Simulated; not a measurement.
**BeLi− (singlet): one geometry, many settings at distance Li1–Be2 = 10.155 Å**

Aim: run BeLi− (singlet) at one geometry under a spread of methods and options, and see what each costs and gives.

Program: an electronic-structure code, Gaussian basis. Level of theory: the settings change from run to run. These are calculated values, not measurements.

44 further runs of the same task are left out: 23 for a known fault of the program, 14 that didn't finish, 7 set aside as unsound or not needed.

## Step 1: The geometry

The geometry derives from a PBE0/def2-TZVPD stationary point (not a proven minimum). One bond is set to the value named and the two fragments are kept rigid.

2 atoms, charge -1, spin multiplicity 1.

Atoms are counted from 1 here; the program's logs count them from 0.

No contacts short enough for the rule that draws bonds.

## Step 2: CCSD on UHF/x2c-TZVPPall

The input, in.yaml:

```yaml
crystal:
  periodic: [false, false, false]
  atoms:
    - {symbol: Li, position_ang: [0.000000, 0.000000, 0.000000]}
    - {symbol: Be, position_ang: [0.000000, 0.000000, 10.155000]}
basis:
  gaussian: {orbitals: x2c-TZVPPall}
total_charge: -1
magnetization: {spin_polarized: true, initial_magnetization: 0}
correlation: {method: ccsd, electrons: outside_noble_gas}
scf: {lower_state_search: light}
output: {forces: true}
```

Run with:

```console
> dft run in.yaml --threads 1 --pin off --events-out ev --progress --plain --max-ram 2393MiB
```

The program printed (excerpt; [...] marks lines left out):

```text
Functional definition: HF
  name "HF"
  cite "Fock, Z. Phys. 61, 126 (1930) doi:10.1007/BF01340294"
  parent pbe
[...]
305 factors; integrals over basis functions are off by at most 1.8e-4 eV
[...]
mean field -598.54029071 eV, -21.9959499782 hartree, gradient 7.4e-10 eV, S^2 0.374199; 33 other end points of the search recorded, 0 dependent functions left out
determinant -598.54029071 eV, -21.9959499782 hartree, with singles and doubles -600.51522694 eV, -22.0685275461 hartree
determinant -598.53850926 eV, -21.9958845115 hartree, with singles and doubles -600.51442906 eV, -22.0684982245 hartree
determinant -597.74397654 eV, -21.9666859726 hartree, with singles and doubles -599.03235581 eV, -22.0140330372 hartree
determinant -597.74331858 eV, -21.9666617928 hartree, with singles and doubles -599.02148843 eV, -22.0136336684 hartree
determinant -596.52055494 eV, -21.9217260581 hartree, with no singles and doubles
determinant -596.43665073 eV, -21.9186426351 hartree, with singles and doubles -598.95351461 eV, -22.0111356767 hartree
determinant -596.43475377 eV, -21.9185729232 hartree, with singles and doubles -598.97145467 eV, -22.0117949617 hartree
determinant -596.43471942 eV, -21.9185716607 hartree, with singles and doubles -598.97776418 eV, -22.0120268321 hartree
determinant -595.69792692 eV, -21.8914950359 hartree, with singles and doubles -596.97216833 eV, -21.9383225438 hartree
[...]
determinant -595.69601649 eV, -21.8914248287 hartree, with singles and doubles -596.97851738 eV, -21.9385558671 hartree
determinant -598.54029071 eV, -21.9959499782 hartree, with singles and doubles -600.52105160 eV, -22.0687415986 hartree
determinant -598.53850926 eV, -21.9958845115 hartree, with singles and doubles -600.51952281 eV, -22.0686854164 hartree
determinant -597.74397654 eV, -21.9666859726 hartree, with singles and doubles -599.03351783 eV, -22.0140757407 hartree
determinant -597.74331858 eV, -21.9666617928 hartree, with singles and doubles -599.02061814 eV, -22.0136016860 hartree
determinant -598.54029071 eV, -21.9959499782 hartree, with singles and doubles -600.51207044 eV, -22.0684115468 hartree
determinant -598.53850926 eV, -21.9958845115 hartree, with singles and doubles -600.51208532 eV, -22.0684120938 hartree
2 core orbitals not correlated: weight in the atoms' cores, before any rotation towards them, 1.000 or more for the frozen orbitals, at most 0.000 for the correlated occupied ones
reference -598.53850926 eV, -21.9958845115 hartree; 2, 2 occupied and 34, 34 virtual orbitals, 305 factors
second order -0.95653915 eV of doubles, -0.00000000 eV of singles
cycle   1  -1.97357695 eV  change   -9.0e-7 eV  update   3.4e-6
[...]
cycle   6  -1.97358359 eV  change   -9.6e-7 eV  update   3.8e-7
[...]
Total energy: -600.51209286 eV, -22.0684123707 hartree
Relativity: scalar
Atom 0 at     0.000000     0.000000     0.000000 Å, force    -0.000000    -0.000000     0.002115 eV/Å
Atom 1 at     0.000000     0.000000    10.155000 Å, force    -0.000000    -0.000000    -0.002115 eV/Å
Dipole moment:     0.000000     0.000000     5.746698 e Å
```

It took 3.7 s on 1 thread of Arm Neoverse V2, shared host.

From the report: ⟨S²⟩ of the determinant 0.360 (pure singlet: 0.00); correlation -1.9736 eV; T1 0.129; largest double amplitude 0.20.

## Step 3: MP2 on UHF/def2-mTZVP

The input, in.yaml:

```yaml
crystal:
  periodic: [false, false, false]
  atoms:
    - {symbol: Li, position_ang: [0.000000, 0.000000, 0.000000]}
    - {symbol: Be, position_ang: [0.000000, 0.000000, 10.155000]}
basis:
  gaussian: {orbitals: def2-mTZVP}
total_charge: -1
magnetization: {spin_polarized: true, initial_magnetization: 0}
hamiltonian: {pseudopotentials: {relativity: scalar}}
correlation: {method: mp2, electrons: all}
output: {forces: true}
```

Same command.

The program printed (excerpt; [...] marks lines left out):

```text
Functional definition: HF
  name "HF"
  cite "Fock, Z. Phys. 61, 126 (1930) doi:10.1007/BF01340294"
  parent pbe
[...]
247 factors; integrals over basis functions are off by at most 1.8e-4 eV
[...]
mean field -598.51284978 eV, -21.9949415429 hartree, gradient 3.2e-8 eV, S^2 0.110416; 15 other end points of the search recorded, 0 dependent functions left out
reference -598.51284978 eV, -21.9949415429 hartree; 4, 4 occupied and 15, 15 virtual orbitals, 247 factors
second order -1.45986694 eV of doubles, -0.00000000 eV of singles
[...]
Total energy: -599.97271672 eV, -22.0485906633 hartree
Relativity: scalar
Atom 0 at     0.000000     0.000000     0.000000 Å, force    -0.000000    -0.000000     0.002276 eV/Å
Atom 1 at     0.000000     0.000000    10.155000 Å, force     0.000000     0.000000    -0.002276 eV/Å
Dipole moment:    -0.000000    -0.000000     5.732846 e Å
```

Wall time 0.24 s (1 thread of Arm Neoverse V2, shared host).

From the report: ⟨S²⟩ of the determinant 0.110 (pure singlet: 0.00).

## Step 4: CCSD(T) on RHF/6-31G*

The input, in.yaml:

```yaml
crystal:
  periodic: [false, false, false]
  atoms:
    - {symbol: Li, position_ang: [0.000000, 0.000000, 0.000000]}
    - {symbol: Be, position_ang: [0.000000, 0.000000, 10.155000]}
basis:
  gaussian: {orbitals: "6-31G*"}
total_charge: -1
magnetization: {spin_polarized: false}
correlation: {method: ccsd_t, electrons: outside_noble_gas}
accuracy: high
output: {forces: true}
```

The command is unchanged.

The program printed (excerpt; [...] marks lines left out):

```text
Functional definition: HF
  name "HF"
  cite "Fock, Z. Phys. 61, 126 (1930) doi:10.1007/BF01340294"
  parent pbe
[...]
436 factors; integrals over basis functions are off by at most 2.0e-9 eV
[...]
mean field -597.94610573 eV, -21.9741140830 hartree, gradient 2.7e-8 eV, S^2 0.000000; 2 other end points of the search recorded, 0 dependent functions left out; unrestricted orbitals would lower it
determinant -597.94610573 eV, -21.9741140830 hartree, with singles and doubles -600.15196208 eV, -22.0551778089 hartree
determinant -594.71394620 eV, -21.8553344113 hartree, with singles and doubles -596.41331261 eV, -21.9177849749 hartree
determinant -594.71118017 eV, -21.8552327616 hartree, with singles and doubles -596.49283139 eV, -21.9207072362 hartree
2 core orbitals not correlated: weight in the atoms' cores, before any rotation towards them, 1.000 or more for the frozen orbitals, at most 0.000 for the correlated occupied ones
reference -597.94610573 eV, -21.9741140830 hartree; 2, 2 occupied and 26, 26 virtual orbitals, 436 factors
second order -1.18841020 eV of doubles, -0.00000000 eV of singles
cycle   1  -2.14530646 eV  change    6.1e-3 eV  update   2.4e-2
[...]
cycle  23  -2.15665444 eV  change  -1.3e-10 eV  update  4.0e-10
perturbative correction -0.00006026 eV, -0.0000022146 hartree
[...]
Total energy: -600.10282043 eV, -22.0533718867 hartree
Atom 0 at     0.000000     0.000000     0.000000 Å, force     0.000000    -0.000000     0.001302 eV/Å
Atom 1 at     0.000000     0.000000    10.155000 Å, force    -0.000000     0.000000    -0.001302 eV/Å
Dipole moment:     0.000000     0.000000     5.760088 e Å
```

Wall time 0.48 s (1 thread of Arm Neoverse V2, shared host).

From the report: correlation -2.1567 eV; T1 0.012; largest double amplitude 0.20.

## Step 5: CCSDT(Q)/B/def2-SVP

The input, in.yaml:

```yaml
crystal:
  periodic: [false, false, false]
  atoms:
    - {symbol: Li, position_ang: [0.000000, 0.000000, 0.000000]}
    - {symbol: Be, position_ang: [0.000000, 0.000000, 10.155000]}
basis:
  gaussian: {orbitals: def2-SVP, point_charges: [{charge: 0.50, position_ang: [4.422, 0.827, -0.860]}]}
total_charge: -1
magnetization: {spin_polarized: false}
hamiltonian: {xc: {name: PBE}}
correlation: {method: ccsdt_q_b, electrons: all}
output: {forces: true}
```

Same command.

The program printed (excerpt; [...] marks lines left out):

```text
Functional definition: PBE
  name "PBE"
  cite "Perdew, Burke & Ernzerhof, Phys. Rev. Lett. 77, 3865 (1996) doi:10.1103/PhysRevLett.77.3865"
  parent pbe
[...]
386 factors; integrals over basis functions are off by at most 1.8e-8 eV
[...]
mean field -602.56502054 eV, -22.1438560715 hartree, gradient 2.6e-8 eV, S^2 0.000000; 4 other end points of the search recorded, 0 dependent functions left out; unrestricted orbitals would lower it
reference -599.00881138 eV, -22.0131677954 hartree; 4, 4 occupied and 14, 14 virtual orbitals, 386 factors
second order -1.09529619 eV of doubles, -0.36153070 eV of singles
cycle   1  -1.72122193 eV  change   -2.9e-1 eV  update   1.8e-1
[...]
cycle   4  -2.28311720 eV  change   -2.0e-9 eV  update   1.1e-8
perturbative correction -0.00030141 eV, -0.0000110767 hartree
[...]
Total energy: -601.29222999 eV, -22.0970818818 hartree
Atom 0 at     0.000000     0.000000     0.000000 Å, force     0.336860     0.062999    -0.064614 eV/Å
Atom 1 at     0.000000     0.000000    10.155000 Å, force    -0.000036    -0.000007    -0.000810 eV/Å
Dipole moment:    -0.275998    -0.051617     5.823303 e Å
```

It took 3.6 s on 1 thread of Arm Neoverse V2, shared host.

From the report: correlation -2.2834 eV; T1 0.092; largest double amplitude 0.17. The orbitals are Kohn-Sham ones, so correlation energy and T1 don't compare with those on Hartree-Fock orbitals.

## Step 6: All runs side by side

```csv
level,correlated,functions,energy (eV),time
CCSD on UHF/x2c-TZVPPall,outside noble gas,38,-600.5121,3.7 s
MP2 on UHF/def2-mTZVP (relativity set),all,19,-599.9727,0.24 s
CCSD(T) on RHF/6-31G*,outside noble gas,30,-600.1028,0.48 s
"CCSDT(Q)/B/def2-SVP (beside a point charge, on PBE orbitals)",all,18,-601.2922,3.6 s
```

## Step 7: Outcome

| quantity | value |
| --- | --- |
| runs | 4 |
| quickest | MP2 on UHF/def2-mTZVP (relativity set), 0.24 s |
| slowest | CCSD on UHF/x2c-TZVPPall, 3.7 s |

In words: Total energies in different bases, with other cores or another treatment of relativity can't be set against each other. CCSD on UHF/x2c-TZVPPall took 15 times as long as MP2 on UHF/def2-mTZVP (relativity set); the jobs differ in more than the method.
